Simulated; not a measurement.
# TiSi2 (Zhiqinite): further runs on the relaxed cell, part 2 of 4

This session takes TiSi2 (Zhiqinite) and sets out to relax it again with other functionals.

DFT PBE, scalar-relativistic, plane waves, PAW. The steps go on from the part before. Steps at another level of theory say so in their titles or inputs.

## (3) Relaxing with PBE+D3(BJ)

The input, input.yaml:

```yaml
crystal:
  lattice:
    - [0.0, 4.1351811271, 4.2795976061]
    - [2.4038689107, 0.0, 4.2795976061]
    - [2.4038689107, 4.1351811271, 0.0]
  atoms:
    - { symbol: Ti, position: [0.75, 0.75, 0.75] }
    - { symbol: Ti, position: [0.5, 0.5, 0.5] }
    - { symbol: Si, position: [0.086824459, 0.413175541, 0.086824459] }
    - { symbol: Si, position: [0.413175541, 0.086824459, 0.413175541] }
    - { symbol: Si, position: [0.163175541, 0.836824459, 0.163175541] }
    - { symbol: Si, position: [0.836824459, 0.163175541, 0.836824459] }
basis:
  ecutwfc: 420
kpoints:
  mp_grid: { grid: [10, 10, 10] }
hamiltonian:
  xc: pbe
  dispersion: d3bj
scf:
  occupations: { method: gaussian, width: 0.1 }
output:
  forces: true
  stress: true
  eigenvalues: true
relax:
  adjacent_minimum: "off"
  f_tol: 0.005
  max_steps: 50
  cell: { stress_tol: 0.05 }
```

Started as:

```console
> dft run input.yaml --threads 2 --pin off --max-ram 5120MiB --backend cpu --events-out ev --progress --plain --runs-dir out
```

The program printed:

```text
Warning: RAYON_NUM_THREADS=2 ignored (pool sized by the plan → 2); use --threads N
Engine: dft, aarch64-unknown-linux-gnu
Pseudopotentials: kind: paw
Pseudopotential: Ti, paw, valence charge 12, recommended cutoff 420 eV (normal), Ti.paw
Pseudopotential: Si, paw, valence charge 4, recommended cutoff 420 eV (normal), Si.paw
Functional definition: PBE
  parameter kappa = 0.804
  parameter beta = 0.06672455060314922
  exchange = pbe_x(kappa = kappa, mu = beta*pi^2/3)
  correlation = pbe_c(beta = beta)
Crystal: 6 atoms, lattice volume = 85.082 Å³
Basis set: ecut = 420 eV, 1627 PW (Γ), exchange–correlation on 80×72×64 points (8 copies of the dense FFT grid, shifted against one another)
Bands: 26, of which v1, the nominal top of the filled ones, is band 20 counted from 1 (19 counted from 0)
Symmetry: 8 space group operations
Space group: Fddd (ITA 70), of the structure as read, at distance tolerance 4.4e-5 Å
k-points: 171 of 1000
Non-local potential: Ti, projectors of the file, l = 0: 3, l = 1: 2, l = 2: 3, l = 3: 1
Non-local potential: Si, projectors of the file, l = 0: 2, l = 1: 2, l = 2: 2
PAW form: soft (Blöchl's): semilocal exchange-correlation on the pseudo side does not see the compensation charge
PAW one-centre angular grid: Ti, 590 points (default); XC on 64 Gauss nodes
PAW one-centre angular grid: Si, 110 points (default); XC on 64 Gauss nodes
Initial density: superposition of atomic densities (neutral atoms: chi_scale 0, normalization atom), corrected by the library's trained network
Initial wavefunctions: pseudopotential atomic-orbital guess
Functional: x = pbe(κ = 0.804, μ = 0.2195149727645171), c = pbe(β = 0.06672455060314922)
SCF iter   1: F=—  HF=-7549.119249 eV  |F-HF|=—  |Δ(HF+E_count)|=         —  Δρ=4.03e-3  dr2=1.95e-2  ethr=1.77e-3  ⟨swp⟩=6.1  Hψ=22024  notcnv=0
preconditioner: auto → Kerker (q_TF=auto, 2.406 Å⁻¹)  [metal: Δε(μ)=0.009 eV  Ē_g=6.303 eV  σ=0.100 eV  W_gap=0.05  n_scr=16 (ndim 8)  ℏωp=19.7 eV  f_vac=0.000  D(μ)=2.19/eV (n_scr^D=16)]
SCF iter   2: F=—  HF=-7549.117215 eV  |F-HF|=—  |Δ(HF+E_count)|=   2.03e-3  Δρ=1.92e-3  dr2=3.82e-3  ethr=4.88e-5  ⟨swp⟩=1.1  Hψ=5843  notcnv=0
SCF iter   3: F=—  HF=-7549.116932 eV  |F-HF|=—  |Δ(HF+E_count)|=   2.83e-4  Δρ=5.52e-4  dr2=3.38e-4  ethr=9.55e-6  ⟨swp⟩=2.5  Hψ=5910  notcnv=0
SCF iter   4: F=—  HF=-7549.116879 eV  |F-HF|=—  |Δ(HF+E_count)|=   5.25e-5  Δρ=9.37e-5  dr2=7.16e-6  ethr=8.44e-7  ⟨swp⟩=2.0  Hψ=6014  notcnv=0
SCF iter   5: F=—  HF=-7549.116875 eV  |F-HF|=—  |Δ(HF+E_count)|=   4.60e-6  Δρ=1.73e-5  dr2=1.66e-7  ethr=1.79e-8  ⟨swp⟩=2.0  Hψ=6003  notcnv=0
SCF iter   6: F=-7549.116875 eV  HF=-7549.116875 eV  |F-HF|=3.82e-9  |Δ(HF+E_count)|=   2.98e-8  Δρ=2.48e-6  dr2=5.88e-9  ethr=2.50e-10  ⟨swp⟩=8.4  Hψ=18498  notcnv=0
SCF 1 converged in 6 iterations: F = -7549.116875 eV  dr2 = 5.88e-9
relax step   1: F+E_penalty+E_count = -7549.11687471 eV  Δ(F+E_penalty+E_count) = +0.000e0 eV  max|allowed force component| = 1.219e-3 eV/Å  Δτ_max = 0.0000 Å  P = -6.198 GPa  Ω = 85.082 Å³  (6 SCF iters, dr2 threshold 1.00e-7 eV, accepted)
Crystal: 6 atoms, lattice volume = 80.887 Å³
Basis set: ecut = 420 eV, 1593 PW (Γ), exchange–correlation on 80×72×64 points (8 copies of the dense FFT grid, shifted against one another)
Initial density: handed on by an earlier stage of this run
Initial wavefunctions: those handed on with the density
iter 1 solved again at ethr=3.83e-5 eV; its pass at ethr=3.10e-3 eV (dr2=1.53e-2 eV) is discarded
SCF iter   1: F=—  HF=-7549.190413 eV  |F-HF|=—  |Δ(HF+E_count)|=         —  Δρ=3.10e-3  dr2=1.53e-2  ethr=3.83e-5  ⟨swp⟩=1.0  Hψ=27010  notcnv=0
preconditioner: auto → Kerker (q_TF=auto, 2.426 Å⁻¹)  [metal: Δε(μ)=0.018 eV  Ē_g=6.545 eV  σ=0.100 eV  W_gap=0.10  n_scr=16 (ndim 8)  ℏωp=20.2 eV  f_vac=0.000  D(μ)=2.18/eV (n_scr^D=16)]
SCF iter   2: F=—  HF=-7549.187890 eV  |F-HF|=—  |Δ(HF+E_count)|=   2.52e-3  Δρ=1.58e-3  dr2=3.99e-3  ethr=3.82e-5  ⟨swp⟩=1.2  Hψ=4494  notcnv=0
SCF iter   3: F=—  HF=-7549.186690 eV  |F-HF|=—  |Δ(HF+E_count)|=   1.20e-3  Δρ=3.68e-4  dr2=1.91e-4  ethr=9.97e-6  ⟨swp⟩=2.8  Hψ=6374  notcnv=0
SCF iter   4: F=—  HF=-7549.186635 eV  |F-HF|=—  |Δ(HF+E_count)|=   5.46e-5  Δρ=9.13e-5  dr2=7.18e-6  ethr=4.78e-7  ⟨swp⟩=2.0  Hψ=6412  notcnv=0
iter 5 did not close the SCF: its close was put off for the readings that it lacked (scf_convergence_deferred on its scf_iter line)
SCF iter   5: F=-7549.186634 eV  HF=-7549.186634 eV  |F-HF|=6.36e-9  |Δ(HF+E_count)|=   1.06e-6  Δρ=1.20e-5  dr2=8.32e-8  ethr=1.80e-8  ⟨swp⟩=2.1  Hψ=5759  notcnv=0
SCF iter   6: F=-7549.186634 eV  HF=-7549.186634 eV  |F-HF|=4.11e-9  |Δ(HF+E_count)|=   8.67e-9  Δρ=3.42e-6  dr2=8.51e-9  ethr=2.08e-10  ⟨swp⟩=2.1  Hψ=15222  notcnv=0
SCF 2 converged in 6 iterations: F = -7549.186634 eV  dr2 = 8.51e-9
relax step   2: F+E_penalty+E_count = -7549.18663416 eV  Δ(F+E_penalty+E_count) = -6.976e-2 eV  max|allowed force component| = 2.092e-2 eV/Å  Δτ_max = 0.0046 Å  P = +0.827 GPa  Ω = 80.887 Å³  energy of the carried Pulay correction = +8.031e-4 eV  (6 SCF iters, dr2 threshold 6.00e-7 eV, accepted)
Crystal: 6 atoms, lattice volume = 81.449 Å³
Basis set: ecut = 420 eV, 1589 PW (Γ), exchange–correlation on 80×72×64 points (8 copies of the dense FFT grid, shifted against one another)
iter 1 solved again at ethr=3.28e-6 eV; its pass at ethr=3.10e-3 eV (dr2=1.31e-3 eV) is discarded
SCF iter   1: F=—  HF=-7549.191496 eV  |F-HF|=—  |Δ(HF+E_count)|=         —  Δρ=1.20e-3  dr2=1.36e-3  ethr=3.28e-6  ⟨swp⟩=1.6  Hψ=22982  notcnv=0
preconditioner: auto → Kerker (q_TF=auto, 2.423 Å⁻¹)  [metal: Δε(μ)=0.011 eV  Ē_g=6.542 eV  σ=0.100 eV  W_gap=0.06  n_scr=16 (ndim 8)  ℏωp=20.2 eV  f_vac=0.000  D(μ)=2.14/eV (n_scr^D=16)]
SCF iter   2: F=—  HF=-7549.191187 eV  |F-HF|=—  |Δ(HF+E_count)|=   3.09e-4  Δρ=6.42e-4  dr2=4.04e-4  ethr=3.28e-6  ⟨swp⟩=1.0  Hψ=4452  notcnv=0
SCF iter   3: F=—  HF=-7549.191042 eV  |F-HF|=—  |Δ(HF+E_count)|=   1.45e-4  Δρ=1.14e-4  dr2=1.29e-5  ethr=1.01e-6  ⟨swp⟩=2.5  Hψ=7109  notcnv=0
iter 4 did not close the SCF: its close was put off for the readings that it lacked (scf_convergence_deferred on its scf_iter line)
SCF iter   4: F=-7549.191038 eV  HF=-7549.191039 eV  |F-HF|=3.30e-7  |Δ(HF+E_count)|=   3.15e-6  Δρ=2.77e-5  dr2=5.43e-7  ethr=3.23e-8  ⟨swp⟩=2.5  Hψ=6382  notcnv=0
iter 5 did not close the SCF: its close was put off for the readings that it lacked (scf_convergence_deferred on its scf_iter line)
SCF iter   5: F=-7549.191038 eV  HF=-7549.191038 eV  |F-HF|=1.16e-10  |Δ(HF+E_count)|=   6.38e-8  Δρ=6.07e-6  dr2=1.61e-8  ethr=1.36e-9  ⟨swp⟩=2.8  Hψ=7573  notcnv=0
SCF iter   6: F=-7549.191038 eV  HF=-7549.191038 eV  |F-HF|=6.61e-10  |Δ(HF+E_count)|=   2.91e-9  Δρ=9.56e-7  dr2=9.10e-10  ethr=4.02e-11  ⟨swp⟩=1.3  Hψ=11834  notcnv=0
SCF 3 converged in 6 iterations: F = -7549.191038 eV  dr2 = 9.10e-10
relax step   3: F+E_penalty+E_count = -7549.19103845 eV  Δ(F+E_penalty+E_count) = -4.404e-3 eV  max|allowed force component| = 5.733e-4 eV/Å  Δτ_max = 0.0023 Å  P = -0.025 GPa  Ω = 81.449 Å³  energy of the carried Pulay correction = +6.840e-4 eV  (6 SCF iters, dr2 threshold 6.00e-7 eV, accepted)
Crystal: 6 atoms, lattice volume = 81.429 Å³
iter 1 solved again at ethr=6.25e-8 eV; its pass at ethr=3.10e-3 eV (dr2=2.50e-5 eV) is discarded
SCF iter   1: F=—  HF=-7549.191232 eV  |F-HF|=—  |Δ(HF+E_count)|=         —  Δρ=1.98e-4  dr2=3.42e-5  ethr=6.25e-8  ⟨swp⟩=2.1  Hψ=21984  notcnv=0
preconditioner: auto → Kerker (q_TF=auto, 2.423 Å⁻¹)  [metal: Δε(μ)=0.015 eV  Ē_g=6.537 eV  σ=0.100 eV  W_gap=0.09  n_scr=16 (ndim 8)  ℏωp=20.2 eV  f_vac=0.000  D(μ)=2.15/eV (n_scr^D=16)]
SCF iter   2: F=—  HF=-7549.191218 eV  |F-HF|=—  |Δ(HF+E_count)|=   1.44e-5  Δρ=1.08e-4  dr2=1.11e-5  ethr=6.25e-8  ⟨swp⟩=1.0  Hψ=4447  notcnv=0
iter 3 did not close the SCF: its close was put off for the readings that it lacked (scf_convergence_deferred on its scf_iter line)
SCF iter   3: F=-7549.191214 eV  HF=-7549.191214 eV  |F-HF|=7.51e-8  |Δ(HF+E_count)|=   3.89e-6  Δρ=1.51e-5  dr2=1.90e-7  ethr=2.79e-8  ⟨swp⟩=2.6  Hψ=6777  notcnv=0
iter 4 did not close the SCF: its close was put off for the readings that it lacked (scf_convergence_deferred on its scf_iter line)
SCF iter   4: F=-7549.191214 eV  HF=-7549.191214 eV  |F-HF|=3.97e-9  |Δ(HF+E_count)|=   4.27e-8  Δρ=3.12e-6  dr2=6.28e-9  ethr=4.75e-10  ⟨swp⟩=2.3  Hψ=6330  notcnv=0
iter 5 did not close the SCF: its close was put off for the readings that it lacked (scf_convergence_deferred on its scf_iter line)
SCF iter   5: F=-7549.191214 eV  HF=-7549.191214 eV  |F-HF|=9.82e-11  |Δ(HF+E_count)|=  4.08e-10  Δρ=9.66e-7  dr2=4.50e-10  ethr=1.57e-11  ⟨swp⟩=2.1  Hψ=7397  notcnv=0
SCF iter   6: F=-7549.191214 eV  HF=-7549.191214 eV  |F-HF|=1.18e-11  |Δ(HF+E_count)|=  3.46e-11  Δρ=1.78e-7  dr2=2.16e-11  ethr=1.12e-12  ⟨swp⟩=1.0  Hψ=12349  notcnv=0
SCF 4 converged in 6 iterations: F = -7549.191214 eV  dr2 = 2.16e-11
relax step   4: F+E_penalty+E_count = -7549.19121368 eV  Δ(F+E_penalty+E_count) = -1.752e-4 eV  max|allowed force component| = 5.124e-4 eV/Å  Δτ_max = 0.0002 Å  P = -0.024 GPa  Ω = 81.429 Å³  energy of the carried Pulay correction = +6.891e-4 eV  (6 SCF iters, dr2 threshold 4.44e-7 eV, accepted)
Crystal: 6 atoms, lattice volume = 81.415 Å³
iter 1 solved again at ethr=1.51e-9 eV; its pass at ethr=3.10e-3 eV (dr2=6.05e-7 eV) is discarded
SCF iter   1: F=—  HF=-7549.191227 eV  |F-HF|=—  |Δ(HF+E_count)|=         —  Δρ=2.89e-5  dr2=7.33e-7  ethr=1.51e-9  ⟨swp⟩=2.3  Hψ=22181  notcnv=0
preconditioner: auto → Kerker (q_TF=auto, 2.424 Å⁻¹)  [metal: Δε(μ)=0.007 eV  Ē_g=6.538 eV  σ=0.100 eV  W_gap=0.04  n_scr=16 (ndim 8)  ℏωp=20.2 eV  f_vac=0.000  D(μ)=2.15/eV (n_scr^D=16)]
SCF iter   2: F=—  HF=-7549.191221 eV  |F-HF|=—  |Δ(HF+E_count)|=   6.01e-6  Δρ=1.58e-5  dr2=2.35e-7  ethr=1.51e-9  ⟨swp⟩=1.0  Hψ=4447  notcnv=0
iter 3 did not close the SCF: its close was put off for the readings that it lacked (scf_convergence_deferred on its scf_iter line)
SCF iter   3: F=-7549.191221 eV  HF=-7549.191221 eV  |F-HF|=3.42e-9  |Δ(HF+E_count)|=   7.95e-8  Δρ=2.58e-6  dr2=5.97e-9  ethr=5.87e-10  ⟨swp⟩=2.8  Hψ=6771  notcnv=0
iter 4 did not close the SCF: its close was put off for the readings that it lacked (scf_convergence_deferred on its scf_iter line)
SCF iter   4: F=-7549.191221 eV  HF=-7549.191221 eV  |F-HF|=1.09e-10  |Δ(HF+E_count)|=   1.30e-9  Δρ=6.98e-7  dr2=2.78e-10  ethr=1.49e-11  ⟨swp⟩=2.4  Hψ=6850  notcnv=0
iter 5 did not close the SCF: its close was put off for the readings that it lacked (scf_convergence_deferred on its scf_iter line)
SCF iter   5: F=-7549.191221 eV  HF=-7549.191221 eV  |F-HF|=0.00e0  |Δ(HF+E_count)|=  7.28e-12  Δρ=1.68e-7  dr2=1.36e-11  ethr=1.00e-12  ⟨swp⟩=2.4  Hψ=6229  notcnv=0
SCF iter   6: F=-7549.191221 eV  HF=-7549.191221 eV  |F-HF|=2.73e-12  |Δ(HF+E_count)|=  9.09e-13  Δρ=2.10e-8  dr2=3.67e-13  ethr=1.00e-12  ⟨swp⟩=1.0  Hψ=9576  notcnv=0
SCF 5 converged in 6 iterations: F = -7549.191221 eV  dr2 = 3.67e-13
relax step   5: F+E_penalty+E_count = -7549.19122084 eV  Δ(F+E_penalty+E_count) = -7.156e-6 eV  max|allowed force component| = 6.458e-4 eV/Å  Δτ_max = 0.0000 Å  P = +0.002 GPa  Ω = 81.415 Å³  energy of the carried Pulay correction = +6.920e-4 eV  (6 SCF iters, dr2 threshold 1.40e-8 eV, accepted)
Initial wavefunctions: pseudopotential atomic-orbital guess (no wavefunctions were taken with the density)
iter 1 solved again at ethr=6.35e-8 eV; its pass at ethr=3.10e-3 eV (dr2=2.54e-5 eV) is discarded
SCF iter   1: F=—  HF=-7549.190618 eV  |F-HF|=—  |Δ(HF+E_count)|=         —  Δρ=4.10e-5  dr2=1.62e-7  ethr=6.35e-8  ⟨swp⟩=3.0  Hψ=32491  notcnv=0
SCF iter   2: F=—  HF=-7549.190612 eV  |F-HF|=—  |Δ(HF+E_count)|=   6.33e-6  Δρ=2.14e-5  dr2=5.09e-8  ethr=4.05e-10  ⟨swp⟩=2.0  Hψ=7880  notcnv=0
SCF iter   3: F=—  HF=-7549.190612 eV  |F-HF|=—  |Δ(HF+E_count)|=   1.29e-7  Δρ=3.78e-6  dr2=1.53e-9  ethr=1.27e-10  ⟨swp⟩=2.5  Hψ=7628  notcnv=0
SCF iter   4: F=—  HF=-7549.190612 eV  |F-HF|=—  |Δ(HF+E_count)|=   4.17e-9  Δρ=5.45e-7  dr2=1.81e-10  ethr=3.84e-12  ⟨swp⟩=2.0  Hψ=7566  notcnv=0
iter 5 did not close the SCF: its close was put off for the readings that it lacked (scf_convergence_deferred on its scf_iter line)
SCF iter   5: F=-7549.190612 eV  HF=-7549.190612 eV  |F-HF|=1.82e-12  |Δ(HF+E_count)|=  6.46e-11  Δρ=4.51e-8  dr2=7.35e-13  ethr=1.00e-12  ⟨swp⟩=2.4  Hψ=6174  notcnv=0
SCF iter   6: F=-7549.190612 eV  HF=-7549.190612 eV  |F-HF|=1.82e-12  |Δ(HF+E_count)|=  4.55e-12  Δρ=8.49e-9  dr2=2.93e-14  ethr=1.00e-12  ⟨swp⟩=2.2  Hψ=11165  notcnv=0
SCF 6 converged in 6 iterations: F = -7549.190612 eV  dr2 = 2.93e-14
relax step   6: F+E_penalty+E_count = -7549.19061193 eV  Δ(F+E_penalty+E_count) = +6.089e-4 eV  max|allowed force component| = 7.250e-4 eV/Å  Δτ_max = 0.0000 Å  P = -0.003 GPa  Ω = 81.415 Å³  stress off target by 5.00e-3 GPa  SCF on the basis re-selected at this cell (its energy is not comparable with the rows above)  (6 SCF iters)
basis re-selected at this cell: Δ(F+E_penalty+E_count) = +6.089e-4 eV, ΔP = -0.005 GPa vs the last step (what re-selecting the basis moved, of the pressure what is left beyond the Pulay correction that the steps carried, after the strain that the cell walked since its last selection, with what the two solves' SCF thresholds leave and, on support functions, any second-order correction that the steps lacked; it is no measure of the basis error at this ecutwfc). This SCF's stress stands 5.00e-3 GPa from its target on what of the cell is left free (relax.cell.stress_tol is 5.00e-2 GPa) and its largest allowed force component is 7.25e-4 eV/Å (relax.f_tol is 5.00e-3 eV/Å): within both
SCF converged after 6 iterations
Free energy (F): -7549.190612 eV
Harris-Foulkes:  -7549.190612 eV  (|F-HF|=1.82e-12)
Internal energy: -7549.179876 eV  (E = F + TS)
E sigma→0 (E₀):  -7549.185244 eV
Entropy (-TS):   -0.010736 eV (-1.789 meV/atom)
Fermi energy:    13.082594 eV
--- Per-component energies (eV) ---
  E_band       = -195.672023
  E_kinetic    = 724.522976
  E_local      = -1992.781364  (includes V_loc(G=0)·N_el)
  E_nonlocal   = 117.646648
  E_hartree    = 875.821969
  E_xc         = -425.369924
  E_vxc        = -444.021338  (∫ρ·V_xc dr)
  E_paw        = -4146.696757  (= ΣΔE_a)
  E_vpaw       = -352.683130  (= ΣTr[D̂ρ^β])
  E_aug_tail   = 0.000247  (compensation charges beyond the density's cutoff)
  E_ewald      = -2698.989630
  E_disp       = -3.334041  (pairwise vdW)
  E_smearing   = -0.010736  (= −TS)
  E_closure    = -0.000000  (closes the sum)
  Σ components = -7549.190612   (vs F -7549.190612, Δ=0.00e0)
--- Forces (eV/Å), atoms counted from 1 ---
  atom   1  Ti    -0.00000000     0.00000000     0.00000000
  atom   2  Ti     0.00000000     0.00000000     0.00000000
  atom   3  Si     0.00000000     0.00072502     0.00000000
  atom   4  Si     0.00000000    -0.00072502     0.00000000
  atom   5  Si     0.00000000    -0.00072502     0.00000000
  atom   6  Si     0.00000000     0.00072502     0.00000000
  max |Σ_I F_I| component: 0.00e0 eV/Å
--- Stress (GPa, compression-positive) ---
       -0.000867       0.000000       0.000000
        0.000000      -0.005000       0.000000
        0.000000       0.000000      -0.002828
  P = ⅓ Tr σ = -0.0029 GPa (-0.029 kbar)
--- Band table (eV; the first three rows and the last of 171) ---
  k-point 0: bands = ["-43.0495", "-43.0165", "-19.4652", "-19.4396", "-19.3615", "-19.3449", "-19.3225", "-19.3136", "0.2932", "6.2657", "7.3996", "7.5531", "7.9494", "9.2056", "9.3610", "10.5019", "10.7446", "11.0378", "11.3008", "11.7031", "12.1294", "15.2243", "16.3341", "16.5942", "16.6401", "16.6959"]
  k-point 1: bands = ["-43.0488", "-43.0171", "-19.4646", "-19.4395", "-19.3642", "-19.3449", "-19.3222", "-19.3137", "0.4017", "6.1223", "6.8291", "7.4980", "8.2702", "9.2671", "9.5059", "10.4525", "10.7054", "10.9883", "11.6740", "11.7321", "12.1082", "15.1156", "16.2890", "16.3644", "16.5874", "16.7197"]
  k-point 2: bands = ["-43.0471", "-43.0187", "-19.4639", "-19.4380", "-19.3723", "-19.3445", "-19.3221", "-19.3129", "0.7208", "5.7668", "5.9859", "7.4395", "8.2865", "9.1558", "10.0367", "10.1073", "11.1344", "11.2586", "11.8914", "11.9235", "12.3619", "14.8042", "15.9840", "16.0662", "16.2445", "16.3337"]
  k-point 170: bands = ["-43.0328", "-43.0328", "-19.4148", "-19.4148", "-19.3993", "-19.3993", "-19.3159", "-19.3159", "2.2592", "2.2592", "8.0355", "8.0355", "8.1900", "8.1900", "10.0602", "10.0602", "11.5146", "11.5146", "12.0640", "12.0640", "13.8403", "13.8403", "16.4386", "16.4386", "16.6795", "16.6795"]
--- Relaxed structure (5 steps of the walk, 5 accepted, 1 SCFs on fresh bases) ---
  F+E_penalty+E_count = -7549.19061193 eV   max|allowed force component| = 7.250e-4 eV/Å   (the final SCF, on the basis selected at the relaxed cell)
  cell:  # Å, volume = 81.4146 Å³
    - [0.0, 4.064259511136479, 4.230621286611678]
    - [2.367480967321187, 0.0, 4.230621286611678]
    - [2.367480967321187, 4.064259511136479, 0.0]
  atoms:
    - { symbol: Ti, position: [0.75, 0.7500000000000002, 0.7499999999999999] }
    - { symbol: Ti, position: [0.5, 0.5, 0.5] }
    - { symbol: Si, position: [0.0865212060961168, 0.4134787939038832, 0.0865212060961168] }
    - { symbol: Si, position: [0.41347879390388315, 0.08652120609611685, 0.4134787939038831] }
    - { symbol: Si, position: [0.16347879390388315, 0.8365212060961169, 0.1634787939038831] }
    - { symbol: Si, position: [0.8365212060961169, 0.1634787939038831, 0.8365212060961169] }
```

Wall time 59 s (2 threads of Arm Neoverse V2, shared host); peak memory 0.6 GiB.

Step by step:

```
step  E - E(step 1) (eV/cell)  largest force component (eV/Å)  pressure (GPa)  volume (Å³)
   1                   0.0000                          0.0012           -6.20        85.08
   2                  -0.0698                          0.0209            0.83        80.89
   3                  -0.0742                          0.0006           -0.02        81.45
   4                  -0.0743                          0.0005           -0.02        81.43
   5                  -0.0743                          0.0006            0.00        81.41
   6                  -0.0737                          0.0007            0.00        81.41
```

Step 1 is the start. Step 6 repeats the geometry before it on a plane-wave basis chosen anew for that cell, so its energy need not be comparable with the rows above.

Lengths and angles in the start's conventional setting:

|  | before | after | change |
| --- | --- | --- | --- |
| a (Å) | 4.808 | 4.735 | -1.5 % |
| b (Å) | 8.270 | 8.129 | -1.7 % |
| c (Å) | 8.559 | 8.461 | -1.1 % |
| volume (Å³/atom) | 14.18 | 13.57 | -4.3 % |
| shortest distance (Å) | 2.534 | 2.503 | -1.2 % |
| space group (0.01 Å) | Fddd | Fddd | same |

The run keeps the 8 symmetry operations of the start, so it could not have lowered the symmetry.

(Part 2 of 4 ends here.)
